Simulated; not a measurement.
# ZrSc: a line through an energy map

One line of a two-coordinate grid on ZrSc (P-6m2, No. 187; 2 atoms in the cell): lattice constant a (and b) is varied, at lattice constant c = 5.022 Å.

Computed with an electronic-structure code (DFT r2SCAN, scalar-relativistic, plane waves, PAW, unless a step's input says otherwise).

## Step 1: The starting structure

It takes space group P-6m2 (No. 187, hexagonal). The conventional cell has a = 3.278 Å, b = 3.278 Å, c = 5.151 Å, α = 90.00°, β = 90.00°, γ = 120.00°. Around Zr (site symmetry -6m2) lie 6 Sc at 3.20 Å and 6 Zr at 3.28 Å. Sc (site symmetry -6m2) has 6 Zr at 3.20 Å and 6 Sc at 3.28 Å as nearest neighbours.

As a file:

```xyz
2
Lattice="3.2779 0.0000 0.0000 -1.6389 2.8387 0.0000 0.0000 0.0000 5.1506" Properties=species:S:1:pos:R:3 pbc="T T T"
Zr    1.6389    0.9462    0.0000
Sc    0.0000    0.0000    2.5753
```

It goes back to a database entry, which need not be the stable form.

It is the result of an earlier relaxation at this level (volume 23.96 Å³/atom; gap on the mesh: none (metal)).

## Step 2: What is varied

The energy is mapped over the lattice constants a and c of the conventional cell.

The axes are (1) lattice constant a (and b): 5 values from 3.179 to 3.376 Å; (2) lattice constant c: 5 values from 4.893 to 5.408 Å.

Nothing else is relaxed (symmetry fixes all fractional coordinates). Energies count from the relaxed crystal. Points are written as (first, second).

## Step 3: Point (3.179 Å, 5.022 Å)

input.yaml

```yaml
crystal:
  lattice:
    - [3.1795, 0.0, 0.0]
    - [-1.58975, 2.7535277713, 0.0]
    - [0.0, 0.0, 5.0218]
  atoms:
    - { symbol: Zr, position: [0.6666666667, 0.3333333333, 0.0] }
    - { symbol: Sc, position: [0.0, 0.0, 0.5] }
basis:
  ecutwfc: 520.0
kpoints:
  mp_grid: { grid: [15, 15, 10] }
hamiltonian:
  xc: r2scan
scf:
  occupations: { method: gaussian, width: 0.15 }
output:
  forces: true
  stress: true
  eigenvalues: true
```

Command:

```console
dft run input.yaml --threads 1 --pin off --max-ram 2048MiB --backend cpu --events-out ev --progress --plain --runs-dir out
```

The log of the run (excerpt; [...] marks lines left out):

```text
Warning: RAYON_NUM_THREADS=1 ignored (pool sized by the plan → 1); use --threads N
[...]
Pseudopotentials: kind: paw
Pseudopotential: Zr, paw, valence charge 12, recommended cutoff 500 eV (meta_gga), Zr.paw
Pseudopotential: Sc, paw, valence charge 11, recommended cutoff 500 eV (meta_gga), Sc.paw
Functional definition: r2SCAN
[...]
Crystal: 2 atoms, lattice volume = 43.965 Å³
Basis set: ecut = 520 eV, 1153 PW (Γ), exchange–correlation on 96×96×160 points (64 copies of the dense FFT grid, shifted against one another)
Bands: 16, of which v1, the nominal top of the filled ones, is band 12 counted from 1 (11 counted from 0)
Symmetry: 12 space group operations
Space group: P-6m2 (ITA 187), of the structure as read, at distance tolerance 3.5e-5 Å
k-points: 162 of 2250 (time reversal used)
[...]
SCF iter   1: F=—  HF=-6335.456101 eV  |F-HF|=—  |Δ(HF+E_count)|=         —  Δρ=9.92e-3  dr2=4.36e-2  dr2_τ=1.10e-2  ethr=1.77e-3  ⟨swp⟩=4.6  Hψ=10877  notcnv=0
[...]
SCF iter   8: F=-6335.522645 eV  HF=-6335.522645 eV  |F-HF|=4.82e-10  |Δ(HF+E_count)|=   1.33e-8  Δρ=7.87e-6  dr2=2.79e-8  dr2_τ=6.12e-10  ethr=4.35e-10  ⟨swp⟩=5.4  Hψ=11216  notcnv=0
[...]
SCF converged after 8 iterations
Free energy (F): -6335.522645 eV
[...]
E sigma→0 (E₀):  -6335.505834 eV
Entropy (-TS):   -0.033623 eV (-16.811 meV/atom)
Fermi energy:    12.710162 eV
[...]
--- Forces (eV/Å), atoms counted from 1 ---
  atom   1  Zr    -0.00000000     0.00000000     0.00000000
  atom   2  Sc     0.00000000    -0.00000000     0.00000000
[...]
--- Stress (GPa, compression-positive) ---
        7.674763      -0.000000      -0.000000
        0.000000       7.674763      -0.000000
       -0.000000      -0.000000       6.863408
  P = ⅓ Tr σ = 7.4043 GPa (74.043 kbar)
--- Band table (eV; the first three rows and the last of 162) ---
  k-point 0: bands = ["-38.4477", "-37.4045", "-16.2800", "-15.8909", "-15.8909", "-14.7109", "-14.3116", "-14.3116", "6.9477", "10.1316", "13.8305", "14.1969", "14.1969", "14.6262", "15.0913", "15.0913"]
[...]
```

Wall time 20 s (1 thread of Arm Neoverse V2, shared host); peak memory 0.55 GiB.

That is 43.2 meV/atom from the zero.

## Step 4: The run at (3.229 Å, 5.022 Å)

Edit input.yaml of step 3 so:

```diff
@@ -2,4 +2,4 @@
   lattice:
-    - [3.1795, 0.0, 0.0]
-    - [-1.58975, 2.7535277713, 0.0]
+    - [3.2287, 0.0, 0.0]
+    - [-1.61435, 2.7961362212, 0.0]
     - [0.0, 0.0, 5.0218]
```

Command:

```console
dft run input.yaml --threads 1 --pin off --max-ram 2048MiB --backend cpu --events-out ev --progress --plain --runs-dir out
```

The log of the run (excerpt; [...] marks lines left out):

```text
Warning: RAYON_NUM_THREADS=1 ignored (pool sized by the plan → 1); use --threads N
[...]
[... 4 set-up lines as earlier in the session ...]
[...]
Crystal: 2 atoms, lattice volume = 45.336 Å³
Basis set: ecut = 520 eV, 1207 PW (Γ), exchange–correlation on 100×100×160 points (64 copies of the dense FFT grid, shifted against one another)
Bands: 16, of which v1, the nominal top of the filled ones, is band 12 counted from 1 (11 counted from 0)
[... 1 set-up line as earlier in the session ...]
Space group: P-6m2 (ITA 187), of the structure as read, at distance tolerance 3.6e-5 Å
k-points: 162 of 2250 (time reversal used)
[...]
SCF iter   1: F=—  HF=-6335.516218 eV  |F-HF|=—  |Δ(HF+E_count)|=         —  Δρ=1.02e-2  dr2=5.43e-2  dr2_τ=9.72e-3  ethr=1.77e-3  ⟨swp⟩=4.5  Hψ=10983  notcnv=0
[...]
SCF iter   8: F=-6335.573520 eV  HF=-6335.573520 eV  |F-HF|=3.92e-9  |Δ(HF+E_count)|=   1.23e-8  Δρ=7.30e-6  dr2=2.84e-8  dr2_τ=5.33e-10  ethr=4.35e-10  ⟨swp⟩=5.4  Hψ=11204  notcnv=0
[...]
SCF converged after 8 iterations
Free energy (F): -6335.573520 eV
[...]
E sigma→0 (E₀):  -6335.557134 eV
Entropy (-TS):   -0.032773 eV (-16.386 meV/atom)
Fermi energy:    12.258978 eV
[...]
--- Forces (eV/Å), atoms counted from 1 ---
  atom   1  Zr    -0.00000000     0.00000000     0.00000000
  atom   2  Sc     0.00000000    -0.00000000     0.00000000
[...]
--- Stress (GPa, compression-positive) ---
        4.269575      -0.000000       0.000000
        0.000000       4.269575       0.000000
        0.000000       0.000000       4.941056
  P = ⅓ Tr σ = 4.4934 GPa (44.934 kbar)
--- Band table (eV; the first three rows and the last of 162) ---
  k-point 0: bands = ["-38.9770", "-37.9392", "-16.7850", "-16.4427", "-16.4427", "-15.2550", "-14.8879", "-14.8879", "6.5429", "9.7581", "13.4011", "13.7060", "13.7060", "14.2501", "14.5945", "14.5945"]
[...]
```

Run time: 22 s. Hardware: 1 thread of Arm Neoverse V2, shared host; peak memory 0.57 GiB.

That is 17.8 meV/atom from the zero.

## Step 5: The same system, input altered

Edit input.yaml of step 4 so:

```diff
@@ -13,8 +13,9 @@
 hamiltonian:
-  xc: r2scan
+  xc: b3-lyp
 scf:
   occupations: { method: gaussian, width: 0.15 }
+  max_iter: 75
 output:
   forces: true
+  eigenvalues: true
   stress: true
-  eigenvalues: true
```

Command:

```console
dft run input.yaml --threads 1 --pin off --max-ram 2048MiB --backend cpu --events-out ev --progress --plain --runs-dir out
```

The log of the run:

```text
Error: YAML parse error: error: line 14 column 7: hamiltonian.xc: unknown variant `b3-lyp`, expected one of `lda`, `lda-pw`, `pw92`, `pbe`, `pbesol`, `rpbe`, `revpbe`, `blyp`, `pbe0`, `revpbe0`, `b3lyp`, `b3lyp5`, `hse06`, `wpbeh`, `hiss`, `lc_wpbe`, `cam_b3lyp`, `hf`, `r2scan`, `r2scanh`, `r2scan0`, `r2scan50`
  --> <input>:14:7
   |
12 |   mp_grid: { grid: [15, 15, 10] }
13 | hamiltonian:
14 |   xc: b3-lyp
   |       ^ hamiltonian.xc: unknown variant `b3-lyp`, expected one of `lda`, `lda-pw`, `pw92`, `pbe`, `pbesol`, `rpbe`, `revpbe`, `blyp`, `pbe0`, `revpbe0`, `b3lyp`, `b3lyp5`, `hse06`, `wpbeh`, `hiss`, `lc_wpbe`, `cam_b3lyp`, `hf`, `r2scan`, `r2scanh`, `r2scan0`, `r2scan50`
15 | scf:
16 |   occupations: { method: gaussian, width: 0.15 }
   |
```

Wall time 0.02 s (1 thread of Arm Neoverse V2, shared host); peak memory 0.022 GiB.

## Step 6: What went wrong

Nothing was computed: the input was turned down at the start. It says: «line 14 column 7: hamiltonian.xc: unknown variant `b3-lyp`, expected one of `lda`, `lda-pw`, `pw92`, `pbe`, `pbesol`, `rpbe`, `revpbe`, `blyp`, ...»

In the input, hamiltonian.xc is b3-lyp. No functional of that name is defined in this program.

The cure: set hamiltonian.xc to r2scan. Any name on the list would pass the check; the nearest listed spelling may be what was meant.

## Step 7: Grid point (3.278 Å, 5.022 Å)

Edit input.yaml of step 4 so:

```diff
@@ -2,4 +2,4 @@
   lattice:
-    - [3.2287, 0.0, 0.0]
-    - [-1.61435, 2.7961362212, 0.0]
+    - [3.2778561111, 0.0, 0.0]
+    - [-1.6389280556, 2.8387066622, 0.0]
     - [0.0, 0.0, 5.0218]
```

Command:

```console
dft run input.yaml --threads 1 --pin off --max-ram 2048MiB --backend cpu --events-out ev --progress --plain --runs-dir out
```

The log of the run (excerpt; [...] marks lines left out):

```text
Warning: RAYON_NUM_THREADS=1 ignored (pool sized by the plan → 1); use --threads N
[...]
[... 4 set-up lines as earlier in the session ...]
[...]
Crystal: 2 atoms, lattice volume = 46.727 Å³
Basis set: ecut = 520 eV, 1243 PW (Γ), exchange–correlation on 100×100×160 points (64 copies of the dense FFT grid, shifted against one another)
Bands: 16, of which v1, the nominal top of the filled ones, is band 12 counted from 1 (11 counted from 0)
[... 2 set-up lines as earlier in the session ...]
k-points: 162 of 2250 (time reversal used)
[...]
SCF iter   1: F=—  HF=-6335.548272 eV  |F-HF|=—  |Δ(HF+E_count)|=         —  Δρ=1.05e-2  dr2=6.64e-2  dr2_τ=8.69e-3  ethr=1.77e-3  ⟨swp⟩=4.5  Hψ=10972  notcnv=0
[...]
SCF iter   8: F=-6335.596848 eV  HF=-6335.596848 eV  |F-HF|=2.63e-9  |Δ(HF+E_count)|=   8.80e-9  Δρ=3.55e-6  dr2=6.68e-9  dr2_τ=2.58e-10  ethr=4.35e-10  ⟨swp⟩=3.4  Hψ=6938  notcnv=0
[...]
SCF converged after 8 iterations
Free energy (F): -6335.596848 eV
[...]
E sigma→0 (E₀):  -6335.580763 eV
Entropy (-TS):   -0.032171 eV (-16.086 meV/atom)
Fermi energy:    11.825597 eV
[...]
--- Forces (eV/Å), atoms counted from 1 ---
  atom   1  Zr     0.00000000     0.00000000     0.00000000
  atom   2  Sc     0.00000000     0.00000000    -0.00000000
[...]
--- Stress (GPa, compression-positive) ---
        1.161829      -0.000000       0.000000
       -0.000000       1.161829       0.000000
        0.000000       0.000000       3.318214
  P = ⅓ Tr σ = 1.8806 GPa (18.806 kbar)
--- Band table (eV; the first three rows and the last of 162) ---
  k-point 0: bands = ["-39.4879", "-38.4581", "-17.2731", "-16.9724", "-16.9724", "-15.7798", "-15.4418", "-15.4418", "6.1612", "9.4044", "12.9948", "13.2326", "13.2326", "13.8821", "14.1159", "14.1159"]
[...]
```

Wall time 24 s (1 thread of Arm Neoverse V2, shared host); peak memory 0.57 GiB.

On the map this point reads 6.1 meV/atom.

## Step 8: The run at (3.327 Å, 5.022 Å)

Edit input.yaml of step 7 so:

```diff
@@ -2,4 +2,4 @@
   lattice:
-    - [3.2778561111, 0.0, 0.0]
-    - [-1.6389280556, 2.8387066622, 0.0]
+    - [3.327, 0.0, 0.0]
+    - [-1.6635, 2.8812665184, 0.0]
     - [0.0, 0.0, 5.0218]
```

Command:

```console
dft run input.yaml --threads 1 --pin off --max-ram 2048MiB --backend cpu --events-out ev --progress --plain --runs-dir out
```

The log of the run (excerpt; [...] marks lines left out):

```text
Warning: RAYON_NUM_THREADS=1 ignored (pool sized by the plan → 1); use --threads N
[...]
[... 4 set-up lines as earlier in the session ...]
[...]
Crystal: 2 atoms, lattice volume = 48.139 Å³
Basis set: ecut = 520 eV, 1303 PW (Γ), exchange–correlation on 100×100×160 points (64 copies of the dense FFT grid, shifted against one another)
Bands: 16, of which v1, the nominal top of the filled ones, is band 12 counted from 1 (11 counted from 0)
[... 2 set-up lines as earlier in the session ...]
k-points: 162 of 2250 (time reversal used)
[...]
SCF iter   1: F=—  HF=-6335.553960 eV  |F-HF|=—  |Δ(HF+E_count)|=         —  Δρ=1.07e-2  dr2=7.77e-2  dr2_τ=7.79e-3  ethr=1.77e-3  ⟨swp⟩=4.5  Hψ=10913  notcnv=0
[...]
SCF iter   8: F=-6335.594504 eV  HF=-6335.594504 eV  |F-HF|=1.98e-9  |Δ(HF+E_count)|=   1.59e-9  Δρ=3.21e-6  dr2=5.43e-9  dr2_τ=1.80e-10  ethr=4.35e-10  ⟨swp⟩=3.4  Hψ=6919  notcnv=0
[...]
SCF converged after 8 iterations
Free energy (F): -6335.594504 eV
[...]
E sigma→0 (E₀):  -6335.578587 eV
Entropy (-TS):   -0.031832 eV (-15.916 meV/atom)
Fermi energy:    11.408768 eV
[...]
--- Forces (eV/Å), atoms counted from 1 ---
  atom   1  Zr    -0.00000000    -0.00000000     0.00000000
  atom   2  Sc     0.00000000     0.00000000     0.00000000
[...]
--- Stress (GPa, compression-positive) ---
       -1.635473      -0.000000       0.000000
       -0.000000      -1.635473       0.000000
        0.000000       0.000000       1.924507
  P = ⅓ Tr σ = -0.4488 GPa (-4.488 kbar)
--- Band table (eV; the first three rows and the last of 162) ---
  k-point 0: bands = ["-39.9814", "-38.9616", "-17.7452", "-17.4817", "-17.4817", "-16.2864", "-15.9751", "-15.9751", "5.8004", "9.0684", "12.6099", "12.7756", "12.7756", "13.5217", "13.6541", "13.6541"]
[...]
```

Run time: 24 s. Hardware: 1 thread of Arm Neoverse V2, shared host; peak memory 0.58 GiB.

That is 7.3 meV/atom from the zero.

## Step 9: Point (3.376 Å, 5.022 Å)

Edit input.yaml of step 8 so:

```diff
@@ -2,4 +2,4 @@
   lattice:
-    - [3.327, 0.0, 0.0]
-    - [-1.6635, 2.8812665184, 0.0]
+    - [3.3762, 0.0, 0.0]
+    - [-1.6881, 2.9238749682, 0.0]
     - [0.0, 0.0, 5.0218]
```

Command:

```console
dft run input.yaml --threads 1 --pin off --max-ram 2048MiB --backend cpu --events-out ev --progress --plain --runs-dir out
```

The log of the run (excerpt; [...] marks lines left out):

```text
Warning: RAYON_NUM_THREADS=1 ignored (pool sized by the plan → 1); use --threads N
[...]
[... 4 set-up lines as earlier in the session ...]
[...]
Crystal: 2 atoms, lattice volume = 49.573 Å³
Basis set: ecut = 520 eV, 1351 PW (Γ), exchange–correlation on 108×108×160 points (64 copies of the dense FFT grid, shifted against one another)
Bands: 16, of which v1, the nominal top of the filled ones, is band 12 counted from 1 (11 counted from 0)
[... 1 set-up line as earlier in the session ...]
Space group: P-6m2 (ITA 187), of the structure as read, at distance tolerance 3.7e-5 Å
k-points: 162 of 2250 (time reversal used)
[...]
SCF iter   1: F=—  HF=-6335.535054 eV  |F-HF|=—  |Δ(HF+E_count)|=         —  Δρ=1.09e-2  dr2=8.62e-2  dr2_τ=6.99e-3  ethr=1.77e-3  ⟨swp⟩=4.4  Hψ=10780  notcnv=0
[...]
SCF iter   8: F=-6335.568455 eV  HF=-6335.568455 eV  |F-HF|=4.52e-9  |Δ(HF+E_count)|=   1.08e-9  Δρ=3.40e-6  dr2=8.18e-9  dr2_τ=1.79e-10  ethr=4.35e-10  ⟨swp⟩=3.6  Hψ=7110  notcnv=0
[...]
SCF converged after 8 iterations
Free energy (F): -6335.568455 eV
[...]
E sigma→0 (E₀):  -6335.552562 eV
Entropy (-TS):   -0.031788 eV (-15.894 meV/atom)
Fermi energy:    11.007445 eV
[...]
--- Forces (eV/Å), atoms counted from 1 ---
  atom   1  Zr    -0.00000000     0.00000000     0.00000000
  atom   2  Sc     0.00000000    -0.00000000     0.00000000
[...]
--- Stress (GPa, compression-positive) ---
       -4.126534      -0.000000       0.000000
       -0.000000      -4.126534      -0.000000
        0.000000      -0.000000       0.705871
  P = ⅓ Tr σ = -2.5157 GPa (-25.157 kbar)
--- Band table (eV; the first three rows and the last of 162) ---
  k-point 0: bands = ["-40.4587", "-39.4504", "-18.2024", "-17.9722", "-17.9722", "-16.7759", "-16.4892", "-16.4892", "5.4585", "8.7483", "12.2442", "12.3340", "12.3340", "13.1681", "13.2079", "13.2079"]
[...]
```

It took 25 s on 1 thread of Arm Neoverse V2, shared host; peak memory 0.6 GiB.

That is 20.3 meV/atom from the zero.

## Step 10: Results

```
lattice constant a (and b) (Å)  step  energy (meV/atom)  slope (meV/atom per Å)  pressure (GPa)
                         3.179     3               43.2                    −662             7.4
                         3.229     4               17.8                    −374             4.5
                         3.278     7                6.1                    −103             1.9
                         3.327     8                7.3                     148            −0.4
                         3.376     9               20.3                     378            −2.5
```

Energies count from the relaxed crystal. Slopes come from the forces and the stress, not from differences of energies.

| run | outcome |
| --- | --- |
| step 5, run with xc b3-lyp (against step 4) | refused |

Along the line the energy is lowest at 3.278 Å, 6.1 meV/atom from the zero. Energies and slopes round the minimum, fitted together, put the minimum at 3.2975 Å, with a curvature of about 5100 meV/atom per Å². The highest point, at 3.179 Å, lies 37.1 meV/atom above the lowest. This is one cut through a surface in two coordinates; the map's lowest point lies off it.
